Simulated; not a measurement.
# SiO2: a closer look at a trial structure, part 3 of 4

Aim: for this structure of SiO2, measure the bulk modulus from energies at several volumes.

DFT PBE+D3(BJ), scalar-relativistic, plane waves, PAW. Earlier steps stand in the parts before.

**12. Point at V/V0 = 1.10**

File input.yaml:

```yaml
crystal:
  lattice:
    - [2.7258669987, -0.0154736397, -1.80126e-05]
    - [-1.3495330157, 2.3684062521, 4.08312e-05]
    - [-2.83146e-05, 5.43583e-05, 4.9118202036]
  atoms:
    - { symbol: Si, position: [0.5, 0.5, 0.0] }
    - { symbol: O, position: [0.8333328019, 0.1666571268, 0.1888151452] }
    - { symbol: O, position: [0.1666671981, 0.8333428732, 0.8111848548] }
basis:
  ecutwfc: 420
kpoints:
  mp_grid: { grid: [10, 10, 6] }
hamiltonian:
  xc: pbe
  dispersion: d3bj
scf:
  occupations: { method: gaussian, width: 0.02 }
output:
  forces: true
  stress: true
  eigenvalues: true
  write_density: true
  write_potential: true
  elf: true
  volumetric_format: npy
relax:
  adjacent_minimum: "off"
  f_tol: 0.01
  max_steps: 30
  cell: { stress_tol: 0.1, fix: [volume] }
```

On the command line:

```
$ dft run input.yaml --threads 1 --pin off --max-ram 2560MiB --backend cpu --events-out ev --progress --plain --runs-dir out
```

Log:

```text
Warning: 8 symmetry operations that the atoms keep within the bar at which the run's group was sought (crystal.symmetry.tolerance 1.0e-5, or twice it) were not taken beside the 2 unitary ones that the detection took (of a slab, those that keep its plane). If the more symmetric cell is meant, write the vectors of crystal.lattice to more decimals, or, with the positions in fractional coordinates, give it by lengths and angles (which lays the cell in the standard orientation, to which the deck's other Cartesian keys then refer), with the lengths that are meant to be equal typed equal, the angles likewise, and each angle that the symmetry fixes typed at its exact value (of a frozen-density pass: in the run whose state it reads). The detection then takes those 8 too, where the atoms keep them as a group. The lattice (crystal.lattice as typed, or as saved on a frozen-density pass laid at its state's geometry) misses each of them by more than the tolerance, the farthest off changing a squared length by the fraction 5.5e-5. The run does not impose them: its cell is that one, or, where this deck is also told that its lattice was moved onto its group, that cell laid onto the operations that were taken. If the cell is strained on purpose, what lies past the tolerance is rightly left out.
Warning: RAYON_NUM_THREADS=1 ignored (pool sized by the plan → 1); use --threads N
Engine: dft, x86_64-unknown-linux-gnu
Pseudopotentials: kind: paw
Pseudopotential: Si, paw, valence charge 4, recommended cutoff 420 eV (normal), Si.paw
Pseudopotential: O, paw, valence charge 6, recommended cutoff 420 eV (normal), O.paw
Functional definition: PBE
  parameter kappa = 0.804
  parameter beta = 0.06672455060314922
  exchange = pbe_x(kappa = kappa, mu = beta*pi^2/3)
  correlation = pbe_c(beta = beta)
Crystal: 3 atoms, lattice volume = 31.608 Å³
Basis set: ecut = 420 eV, 635 PW (Γ), exchange–correlation on 40×40×72 points (8 copies of the dense FFT grid, shifted against one another)
Bands: 12, of which v1, the nominal top of the filled ones, is band 8 counted from 1 (7 counted from 0)
Symmetry: 2 space group operations
Space group: P-1 (ITA 2), of the structure as read, at distance tolerance 3.2e-5 Å
k-points: 304 of 600
Non-local potential: Si, projectors of the file, l = 0: 2, l = 1: 2, l = 2: 2
Non-local potential: O, projectors of the file, l = 0: 2, l = 1: 2, l = 2: 1
PAW form: soft (Blöchl's): semilocal exchange-correlation on the pseudo side does not see the compensation charge
PAW one-centre angular grid: Si, 110 points (default); XC on 64 Gauss nodes
PAW one-centre angular grid: O, 110 points (default); XC on 64 Gauss nodes
Initial density: superposition of atomic densities (neutral atoms: chi_scale 0, normalization atom), corrected by the library's trained network
Initial wavefunctions: pseudopotential atomic-orbital guess
Functional: x = pbe(κ = 0.804, μ = 0.2195149727645171), c = pbe(β = 0.06672455060314922)
SCF iter   1: F=—  HF=-1773.627045 eV  |F-HF|=—  |Δ(HF+E_count)|=         —  Δρ=2.32e-3  dr2=2.79e-3  ethr=1.77e-3  ⟨swp⟩=6.8  Hψ=27722  notcnv=0
preconditioner: auto → none  [insulator: Δε(μ)=5.707 eV  Ē_g=18.113 eV  σ=0.020 eV  W_gap=1.00  n_scr=2 (ndim 8)  ℏωp=26.4 eV  f_vac=0.155  D(μ)=0.00/eV (n_scr^D=0)  ε∞_Penn≈3.1]
SCF iter   2: F=—  HF=-1773.626965 eV  |F-HF|=—  |Δ(HF+E_count)|=   7.95e-5  Δρ=1.05e-3  dr2=1.76e-4  ethr=1.75e-5  ⟨swp⟩=2.2  Hψ=9464  notcnv=0
SCF iter   3: F=—  HF=-1773.627091 eV  |F-HF|=—  |Δ(HF+E_count)|=   1.26e-4  Δρ=5.59e-4  dr2=3.34e-5  ethr=1.10e-6  ⟨swp⟩=2.2  Hψ=6040  notcnv=0
SCF iter   4: F=—  HF=-1773.627135 eV  |F-HF|=—  |Δ(HF+E_count)|=   4.39e-5  Δρ=2.99e-4  dr2=1.83e-5  ethr=2.09e-7  ⟨swp⟩=2.0  Hψ=5543  notcnv=0
SCF iter   5: F=—  HF=-1773.627142 eV  |F-HF|=—  |Δ(HF+E_count)|=   6.41e-6  Δρ=6.25e-5  dr2=6.42e-7  ethr=1.14e-7  ⟨swp⟩=2.1  Hψ=5299  notcnv=0
SCF iter   6: F=-1773.627143 eV  HF=-1773.627143 eV  |F-HF|=1.60e-8  |Δ(HF+E_count)|=   7.96e-7  Δρ=9.03e-6  dr2=1.11e-8  ethr=6.25e-10  ⟨swp⟩=12.1  Hψ=31593  notcnv=0
SCF 1 converged in 6 iterations: F = -1773.627143 eV  dr2 = 1.11e-8
relax step   1: F+E_penalty+E_count = -1773.62714255 eV  Δ(F+E_penalty+E_count) = +0.000e0 eV  max|allowed force component| = 5.197e-1 eV/Å  Δτ_max = 0.0000 Å  P = -8.613 GPa  Ω = 31.608 Å³  fix = [volume]  reactions: volume -8.613 GPa  (6 SCF iters, dr2 threshold 1.00e-7 eV, accepted)
Basis set: ecut = 420 eV, 647 PW (Γ), exchange–correlation on 40×40×72 points (8 copies of the dense FFT grid, shifted against one another)
Initial density: handed on by an earlier stage of this run
Initial wavefunctions: those handed on with the density
iter 1 solved again at ethr=1.07e-5 eV; its pass at ethr=3.10e-3 eV (dr2=1.71e-3 eV) is discarded
SCF iter   1: F=—  HF=-1773.643093 eV  |F-HF|=—  |Δ(HF+E_count)|=         —  Δρ=3.40e-3  dr2=1.78e-3  ethr=1.07e-5  ⟨swp⟩=2.0  Hψ=29248  notcnv=0
preconditioner: auto → none  [insulator: Δε(μ)=5.914 eV  Ē_g=18.284 eV  σ=0.020 eV  W_gap=1.00  n_scr=2 (ndim 8)  ℏωp=26.4 eV  f_vac=0.163  D(μ)=0.00/eV (n_scr^D=0)  ε∞_Penn≈3.1]
SCF iter   2: F=—  HF=-1773.642552 eV  |F-HF|=—  |Δ(HF+E_count)|=   5.42e-4  Δρ=1.14e-3  dr2=1.26e-4  ethr=1.07e-5  ⟨swp⟩=2.1  Hψ=6747  notcnv=0
SCF iter   3: F=—  HF=-1773.642567 eV  |F-HF|=—  |Δ(HF+E_count)|=   1.48e-5  Δρ=5.75e-4  dr2=2.36e-5  ethr=7.88e-7  ⟨swp⟩=2.4  Hψ=5551  notcnv=0
SCF iter   4: F=—  HF=-1773.642573 eV  |F-HF|=—  |Δ(HF+E_count)|=   5.89e-6  Δρ=1.68e-4  dr2=3.10e-6  ethr=1.48e-7  ⟨swp⟩=2.6  Hψ=6388  notcnv=0
SCF iter   5: F=-1773.642573 eV  HF=-1773.642573 eV  |F-HF|=7.28e-9  |Δ(HF+E_count)|=   5.33e-7  Δρ=1.50e-5  dr2=2.61e-8  ethr=1.87e-9  ⟨swp⟩=9.3  Hψ=31614  notcnv=0
SCF 2 converged in 5 iterations: F = -1773.642573 eV  dr2 = 2.61e-8
relax step   2: F+E_penalty+E_count = -1773.64257308 eV  Δ(F+E_penalty+E_count) = -1.543e-2 eV  max|allowed force component| = 3.348e-1 eV/Å  Δτ_max = 0.0125 Å  P = -6.032 GPa  Ω = 31.608 Å³  energy of the carried Pulay correction = -7.685e-17 eV  fix = [volume]  reactions: volume -6.032 GPa  (5 SCF iters, dr2 threshold 3.00e-7 eV, accepted)
iter 1 solved again at ethr=2.90e-5 eV; its pass at ethr=3.10e-3 eV (dr2=4.65e-3 eV) is discarded
SCF iter   1: F=—  HF=-1773.652708 eV  |F-HF|=—  |Δ(HF+E_count)|=         —  Δρ=5.47e-3  dr2=4.88e-3  ethr=2.90e-5  ⟨swp⟩=2.0  Hψ=29449  notcnv=0
preconditioner: auto → none  [insulator: Δε(μ)=6.212 eV  Ē_g=18.534 eV  σ=0.020 eV  W_gap=1.00  n_scr=2 (ndim 8)  ℏωp=26.4 eV  f_vac=0.177  D(μ)=0.00/eV (n_scr^D=0)  ε∞_Penn≈3.0]
SCF iter   2: F=—  HF=-1773.651160 eV  |F-HF|=—  |Δ(HF+E_count)|=   1.55e-3  Δρ=1.77e-3  dr2=3.12e-4  ethr=2.90e-5  ⟨swp⟩=2.2  Hψ=6789  notcnv=0
SCF iter   3: F=—  HF=-1773.651166 eV  |F-HF|=—  |Δ(HF+E_count)|=   6.59e-6  Δρ=8.94e-4  dr2=5.61e-5  ethr=1.95e-6  ⟨swp⟩=2.3  Hψ=5475  notcnv=0
SCF iter   4: F=—  HF=-1773.651225 eV  |F-HF|=—  |Δ(HF+E_count)|=   5.85e-5  Δρ=2.68e-4  dr2=7.59e-6  ethr=3.51e-7  ⟨swp⟩=2.6  Hψ=6437  notcnv=0
SCF iter   5: F=-1773.651226 eV  HF=-1773.651226 eV  |F-HF|=1.03e-8  |Δ(HF+E_count)|=   1.21e-6  Δρ=2.06e-5  dr2=5.18e-8  ethr=1.87e-9  ⟨swp⟩=10.1  Hψ=33331  notcnv=0
SCF 3 converged in 5 iterations: F = -1773.651226 eV  dr2 = 5.18e-8
relax step   3: F+E_penalty+E_count = -1773.65122609 eV  Δ(F+E_penalty+E_count) = -8.653e-3 eV  max|allowed force component| = 2.940e-2 eV/Å  Δτ_max = 0.0204 Å  P = -1.793 GPa  Ω = 31.608 Å³  fix = [volume]  reactions: volume -1.793 GPa  (5 SCF iters, dr2 threshold 3.00e-7 eV, accepted)
iter 1 solved again at ethr=1.59e-7 eV; its pass at ethr=3.10e-3 eV (dr2=2.54e-5 eV) is discarded
SCF iter   1: F=—  HF=-1773.651234 eV  |F-HF|=—  |Δ(HF+E_count)|=         —  Δρ=3.68e-4  dr2=2.25e-5  ethr=1.59e-7  ⟨swp⟩=2.7  Hψ=26764  notcnv=0
preconditioner: auto → none  [insulator: Δε(μ)=6.175 eV  Ē_g=18.495 eV  σ=0.020 eV  W_gap=1.00  n_scr=2 (ndim 8)  ℏωp=26.4 eV  f_vac=0.174  D(μ)=0.00/eV (n_scr^D=0)  ε∞_Penn≈3.0]
SCF iter   2: F=—  HF=-1773.651269 eV  |F-HF|=—  |Δ(HF+E_count)|=   3.44e-5  Δρ=1.14e-4  dr2=1.35e-6  ethr=1.41e-7  ⟨swp⟩=2.0  Hψ=5501  notcnv=0
SCF iter   3: F=—  HF=-1773.651269 eV  |F-HF|=—  |Δ(HF+E_count)|=   8.56e-8  Δρ=5.71e-5  dr2=2.31e-7  ethr=8.42e-9  ⟨swp⟩=2.2  Hψ=5428  notcnv=0
SCF iter   4: F=-1773.651269 eV  HF=-1773.651269 eV  |F-HF|=6.78e-9  |Δ(HF+E_count)|=   1.53e-8  Δρ=1.82e-5  dr2=3.26e-8  ethr=3.38e-10  ⟨swp⟩=10.7  Hψ=28754  notcnv=0
SCF 4 converged in 4 iterations: F = -1773.651269 eV  dr2 = 3.26e-8
relax step   4: F+E_penalty+E_count = -1773.65126855 eV  Δ(F+E_penalty+E_count) = -4.246e-5 eV  max|allowed force component| = 4.574e-4 eV/Å  Δτ_max = 0.0014 Å  P = -2.077 GPa  Ω = 31.608 Å³  energy of the carried Pulay correction = +5.123e-17 eV  fix = [volume]  reactions: volume -2.077 GPa  (4 SCF iters, dr2 threshold 5.40e-8 eV, accepted)
Initial wavefunctions: pseudopotential atomic-orbital guess (no wavefunctions were taken with the density)
iter 1 solved again at ethr=7.13e-7 eV; its pass at ethr=3.10e-3 eV (dr2=1.14e-4 eV) is discarded
SCF iter   1: F=—  HF=-1773.652439 eV  |F-HF|=—  |Δ(HF+E_count)|=         —  Δρ=2.28e-4  dr2=1.94e-6  ethr=7.13e-7  ⟨swp⟩=3.1  Hψ=38353  notcnv=0
preconditioner: auto → none  [insulator: Δε(μ)=6.176 eV  Ē_g=18.497 eV  σ=0.020 eV  W_gap=1.00  n_scr=2 (ndim 8)  ℏωp=26.4 eV  f_vac=0.174  D(μ)=0.00/eV (n_scr^D=0)  ε∞_Penn≈3.0]
SCF iter   2: F=—  HF=-1773.652495 eV  |F-HF|=—  |Δ(HF+E_count)|=   5.60e-5  Δρ=1.11e-4  dr2=4.35e-7  ethr=1.21e-8  ⟨swp⟩=2.5  Hψ=5846  notcnv=0
SCF iter   3: F=—  HF=-1773.652500 eV  |F-HF|=—  |Δ(HF+E_count)|=   4.93e-6  Δρ=2.27e-5  dr2=1.07e-7  ethr=2.72e-9  ⟨swp⟩=2.0  Hψ=6078  notcnv=0
SCF iter   4: F=—  HF=-1773.652500 eV  |F-HF|=—  |Δ(HF+E_count)|=   7.96e-9  Δρ=4.00e-6  dr2=1.42e-9  ethr=6.67e-10  ⟨swp⟩=2.1  Hψ=5405  notcnv=0
SCF iter   5: F=—  HF=-1773.652500 eV  |F-HF|=—  |Δ(HF+E_count)|=   3.31e-9  Δρ=7.80e-7  dr2=1.39e-10  ethr=8.86e-12  ⟨swp⟩=2.2  Hψ=6225  notcnv=0
SCF iter   6: F=-1773.652500 eV  HF=-1773.652500 eV  |F-HF|=2.27e-12  |Δ(HF+E_count)|=  3.46e-11  Δρ=1.41e-7  dr2=5.84e-12  ethr=1.00e-12  ⟨swp⟩=7.8  Hψ=20844  notcnv=0
SCF 5 converged in 6 iterations: F = -1773.652500 eV  dr2 = 5.84e-12
relax step   5: F+E_penalty+E_count = -1773.65249964 eV  Δ(F+E_penalty+E_count) = -1.231e-3 eV  max|allowed force component| = 1.428e-4 eV/Å  Δτ_max = 0.0000 Å  P = -2.031 GPa  Ω = 31.608 Å³  fix = [volume]  reactions: volume -2.031 GPa  stress off target by 3.34e-1 GPa on what of the cell is left free  SCF on the basis re-selected at this cell (its energy is not comparable with the rows above)  (6 SCF iters)
basis re-selected at this cell: Δ(F+E_penalty+E_count) = -1.231e-3 eV, ΔP = +0.046 GPa vs the last step (what re-selecting the basis moved, of the pressure what is left beyond the Pulay correction that the steps carried, after the strain that the cell walked since its last selection, with what the two solves' SCF thresholds leave and, on support functions, any second-order correction that the steps lacked; it is no measure of the basis error at this ecutwfc). This SCF's stress stands 3.34e-1 GPa from its target on what of the cell is left free (relax.cell.stress_tol is 1.00e-1 GPa) and its largest allowed force component is 1.43e-4 eV/Å (relax.f_tol is 1.00e-2 eV/Å): not within both, so this SCF does not close the relaxation
iter 1 solved again at ethr=1.19e-7 eV; its pass at ethr=3.10e-3 eV (dr2=1.90e-5 eV) is discarded
SCF iter   1: F=—  HF=-1773.652509 eV  |F-HF|=—  |Δ(HF+E_count)|=         —  Δρ=3.43e-4  dr2=1.45e-5  ethr=1.19e-7  ⟨swp⟩=3.6  Hψ=29409  notcnv=0
preconditioner: auto → none  [insulator: Δε(μ)=6.209 eV  Ē_g=18.514 eV  σ=0.020 eV  W_gap=1.00  n_scr=2 (ndim 8)  ℏωp=26.4 eV  f_vac=0.175  D(μ)=0.00/eV (n_scr^D=0)  ε∞_Penn≈3.0]
SCF iter   2: F=—  HF=-1773.652551 eV  |F-HF|=—  |Δ(HF+E_count)|=   4.19e-5  Δρ=1.41e-4  dr2=1.67e-6  ethr=9.06e-8  ⟨swp⟩=2.1  Hψ=5400  notcnv=0
SCF iter   3: F=-1773.652551 eV  HF=-1773.652551 eV  |F-HF|=1.23e-8  |Δ(HF+E_count)|=   3.36e-7  Δρ=4.92e-5  dr2=2.23e-7  ethr=1.74e-9  ⟨swp⟩=12.1  Hψ=31418  notcnv=0
SCF 6 converged in 3 iterations: F = -1773.652551 eV  dr2 = 2.23e-7
relax step   6: F+E_penalty+E_count = -1773.65255111 eV  Δ(F+E_penalty+E_count) = -5.148e-5 eV  max|allowed force component| = 3.385e-3 eV/Å  Δτ_max = 0.0008 Å  P = -1.734 GPa  Ω = 31.608 Å³  energy of the carried Pulay correction = -3.183e-5 eV  fix = [volume]  reactions: volume -1.734 GPa  (3 SCF iters, dr2 threshold 2.79e-7 eV, accepted)
iter 1 solved again at ethr=6.96e-7 eV; its pass at ethr=3.10e-3 eV (dr2=1.11e-4 eV) is discarded
SCF iter   1: F=—  HF=-1773.652453 eV  |F-HF|=—  |Δ(HF+E_count)|=         —  Δρ=5.34e-5  dr2=2.31e-7  ethr=6.96e-7  ⟨swp⟩=3.1  Hψ=38418  notcnv=0
eigensolver tolerance schedule: the retry pair's looser diagonalisation over-reported the residual by 481.59 of it (diagonalisation noise at 0.12 of the residual, at the tolerance the schedule requests for it); recorded, not acted on — ethr = c·dr2/N_el stays at c = 1.0e-1
preconditioner: auto → none  [insulator: Δε(μ)=6.209 eV  Ē_g=18.513 eV  σ=0.020 eV  W_gap=1.00  n_scr=2 (ndim 8)  ℏωp=26.4 eV  f_vac=0.175  D(μ)=0.00/eV (n_scr^D=0)  ε∞_Penn≈3.0]
SCF iter   2: F=—  HF=-1773.652498 eV  |F-HF|=—  |Δ(HF+E_count)|=   4.45e-5  Δρ=2.47e-5  dr2=4.52e-8  ethr=1.44e-9  ⟨swp⟩=2.7  Hψ=6797  notcnv=0
SCF iter   3: F=—  HF=-1773.652498 eV  |F-HF|=—  |Δ(HF+E_count)|=   3.53e-8  Δρ=8.66e-6  dr2=1.16e-8  ethr=2.82e-10  ⟨swp⟩=2.3  Hψ=5715  notcnv=0
SCF iter   4: F=—  HF=-1773.652498 eV  |F-HF|=—  |Δ(HF+E_count)|=  6.20e-10  Δρ=1.22e-6  dr2=1.95e-10  ethr=7.22e-11  ⟨swp⟩=2.1  Hψ=5514  notcnv=0
SCF iter   5: F=-1773.652498 eV  HF=-1773.652498 eV  |F-HF|=2.55e-11  |Δ(HF+E_count)|=  5.46e-11  Δρ=3.98e-7  dr2=3.32e-11  ethr=1.00e-12  ⟨swp⟩=8.5  Hψ=21769  notcnv=0
SCF 7 converged in 5 iterations: F = -1773.652498 eV  dr2 = 3.32e-11
relax step   7: F+E_penalty+E_count = -1773.65249798 eV  Δ(F+E_penalty+E_count) = +5.313e-5 eV  max|allowed force component| = 3.252e-3 eV/Å  Δτ_max = 0.0000 Å  P = -1.730 GPa  Ω = 31.608 Å³  fix = [volume]  reactions: volume -1.730 GPa  stress off target by 1.00e-2 GPa on what of the cell is left free  SCF on the basis re-selected at this cell (its energy is not comparable with the rows above)  (5 SCF iters)
basis re-selected at this cell: Δ(F+E_penalty+E_count) = +5.313e-5 eV, ΔP = +0.003 GPa vs the last step (what re-selecting the basis moved, of the pressure what is left beyond the Pulay correction that the steps carried, after the strain that the cell walked since its last selection, with what the two solves' SCF thresholds leave and, on support functions, any second-order correction that the steps lacked; it is no measure of the basis error at this ecutwfc). This SCF's stress stands 1.00e-2 GPa from its target on what of the cell is left free (relax.cell.stress_tol is 1.00e-1 GPa) and its largest allowed force component is 3.25e-3 eV/Å (relax.f_tol is 1.00e-2 eV/Å): within both
SCF converged after 5 iterations
Free energy (F): -1773.652498 eV
Harris-Foulkes:  -1773.652498 eV  (|F-HF|=2.55e-11)
Internal energy: -1773.652498 eV  (E = F + TS)
E sigma→0 (E₀):  -1773.652498 eV
Fermi energy:    7.674451 eV
--- Per-component energies (eV) ---
  E_band       = -40.698395
  E_kinetic    = 404.269506
  E_local      = -1014.137523  (includes V_loc(G=0)·N_el)
  E_nonlocal   = 117.871935
  E_hartree    = 382.916308
  E_xc         = -205.805174
  E_vxc        = -239.442408  (∫ρ·V_xc dr)
  E_paw        = -829.819108  (= ΣΔE_a)
  E_vpaw       = -75.097417  (= ΣTr[D̂ρ^β])
  E_aug_tail   = 0.005068  (compensation charges beyond the density's cutoff)
  E_ewald      = -628.446055
  E_disp       = -0.507456  (pairwise vdW)
  E_smearing   = -0.000000  (= −TS)
  E_closure    = -0.000000  (closes the sum)
  Σ components = -1773.652498   (vs F -1773.652498, Δ=0.00e0)
--- Forces (eV/Å), atoms counted from 1 ---
  atom   1  Si     0.00000000     0.00000000     0.00000000
  atom   2  O      0.00000175    -0.00000314    -0.00325194
  atom   3  O     -0.00000175     0.00000314     0.00325194
  max |Σ_I F_I| component: 0.00e0 eV/Å
--- Stress (GPa, compression-positive) ---
       -1.725475       0.000001       0.000027
        0.000001      -1.725470      -0.000049
        0.000027      -0.000047      -1.740513
  P = ⅓ Tr σ = -1.7305 GPa (-17.305 kbar)
--- Band table (eV; the first three rows and the last of 304) ---
  k-point 0: bands = ["-16.6283", "-12.8530", "-0.3712", "2.4524", "2.4524", "3.5180", "3.5180", "4.1991", "10.7791", "12.9114", "16.7447", "17.8946"]
  k-point 1: bands = ["-16.6227", "-12.8682", "-0.2607", "2.4536", "2.4536", "3.5166", "3.5166", "4.0140", "10.9673", "12.9054", "16.5327", "17.8886"]
  k-point 2: bands = ["-16.6115", "-12.8985", "-0.0147", "2.4572", "2.4572", "3.5143", "3.5143", "3.6301", "11.3683", "12.8809", "16.0979", "17.8769"]
  k-point 303: bands = ["-13.8128", "-12.7634", "-3.5937", "-1.7482", "0.7005", "2.8704", "3.0879", "3.5581", "12.4893", "14.7478", "17.2954", "19.5817"]
--- Relaxed structure (5 steps of the walk, 5 accepted, 2 SCFs on fresh bases) ---
  F+E_penalty+E_count = -1773.65249798 eV   max|allowed force component| = 3.252e-3 eV/Å   (the final SCF, on the basis selected at the relaxed cell)
  cell:  # Å, volume = 31.6079 Å³
    - [2.6941316173385172, -0.01529346253625622, -7.997575710623102e-6]
    - [-1.333821309868261, 2.340833087272155, 1.8334809939427976e-5]
    - [-9.38549941744009e-6, 1.5661761874100908e-5, 5.028217585662919]
  atoms:
    - { symbol: Si, position: [0.5, 0.49999999999999994, 2.117582368135751e-22] }
    - { symbol: O, position: [0.833333168419653, 0.16666312190420277, 0.18223848951342925] }
    - { symbol: O, position: [0.1666668315803474, 0.8333368780957972, 0.8177615104865708] }
```

Wall time 32 s (1 thread of Intel Xeon 6975P-C (Granite Rapids), shared host); peak memory 0.46 GiB.

Step by step:

```
step  energy from step 1 (eV/cell)  largest force component (eV/Å)  pressure (GPa)  volume (Å³)
   1                        0.0000                          0.5197           -8.61        31.61
   2                       -0.0154                          0.3348           -6.03        31.61
   3                       -0.0241                          0.0294           -1.79        31.61
   4                       -0.0241                          0.0005           -2.08        31.61
   5                       -0.0254                          0.0001           -2.03        31.61
   6                       -0.0254                          0.0034           -1.73        31.61
   7                       -0.0254                          0.0033           -1.73        31.61
```

Step 1 is the start. Steps 5, 7 each repeat the geometry before them on a plane-wave basis chosen anew, so the energy can jump there without any move.

|  | before | after | change |
| --- | --- | --- | --- |
| a (Å) | 2.726 | 2.694 | -1.2 % |
| b (Å) | 2.726 | 2.694 | -1.2 % |
| c (Å) | 4.912 | 5.028 | +2.4 % |
| volume (Å³/atom) | 10.54 | 10.54 | 0.0 % |
| shortest distance (Å) | 1.827 | 1.805 | -1.2 % |
| space group (0.01 Å) | P-3m1 | P-3m1 | same |

Density in a lattice plane of the grid's cell (edges 2.69 and 5.03 Å, at 0.167 of the third edge), which holds O.

Ten even steps from ' ' (0.01 e/Å³) to '@' (7.19 e/Å³):
```
                        
      ......            
      ......            
      ......            
                        
                        
                        
                        
                        
                        
                        
                        
                        
..              ..::::::
--..          ..--++##++
==..          ..==%%@@%%
==..          ::==##@@##
::..          ..::==++==
..              ....::..
                        
```
Columns run along the first of these edges and rows up along the second, over one cell in 12 and 20 even steps from the bottom left corner. Atoms in the plane (fractional): O at (0.83, 0.18).

ELF in the same plane.

Ten even steps from ' ' (0.00) to '@' (0.88):
```
..::==**##**==::........
..--**%%@@%%**--..      
..==##%%@@@@##==..      
..==**%%%%%%##==..      
..--**##%%##**--..      
  ::==**##**==::        
  ..--==++==--..        
    ..::::::..          
                        
                        
..              ..::--::
**--..      ..--**######
%%**--      --**%%@@@@@@
@@%%==..  ..==%%@@@@@@@@
@@%%**::  ::**%%@@%%%%%%
%%%%**--..--##%%%%**==**
%%%%##--::--##%%%%**==**
%%%%**--::--**%%%%%%##%%
##**==::::::==**##%%%%%%
----::------::--==++++==
```
Columns run along the first of these edges and rows up along the second, over one cell in 12 and 20 even steps from the bottom left corner. Atoms in the plane (fractional): O at (0.83, 0.18).

Both are smooth fields of the valence electrons: close to the nuclei they are not physical.

Outside the cores ELF peaks at 0.89 beside O, off the lines to its neighbours, 0.6 Å from O; 0.86 on the O–Si line, 0.6 Å from O.

[end of part 3 of 4]
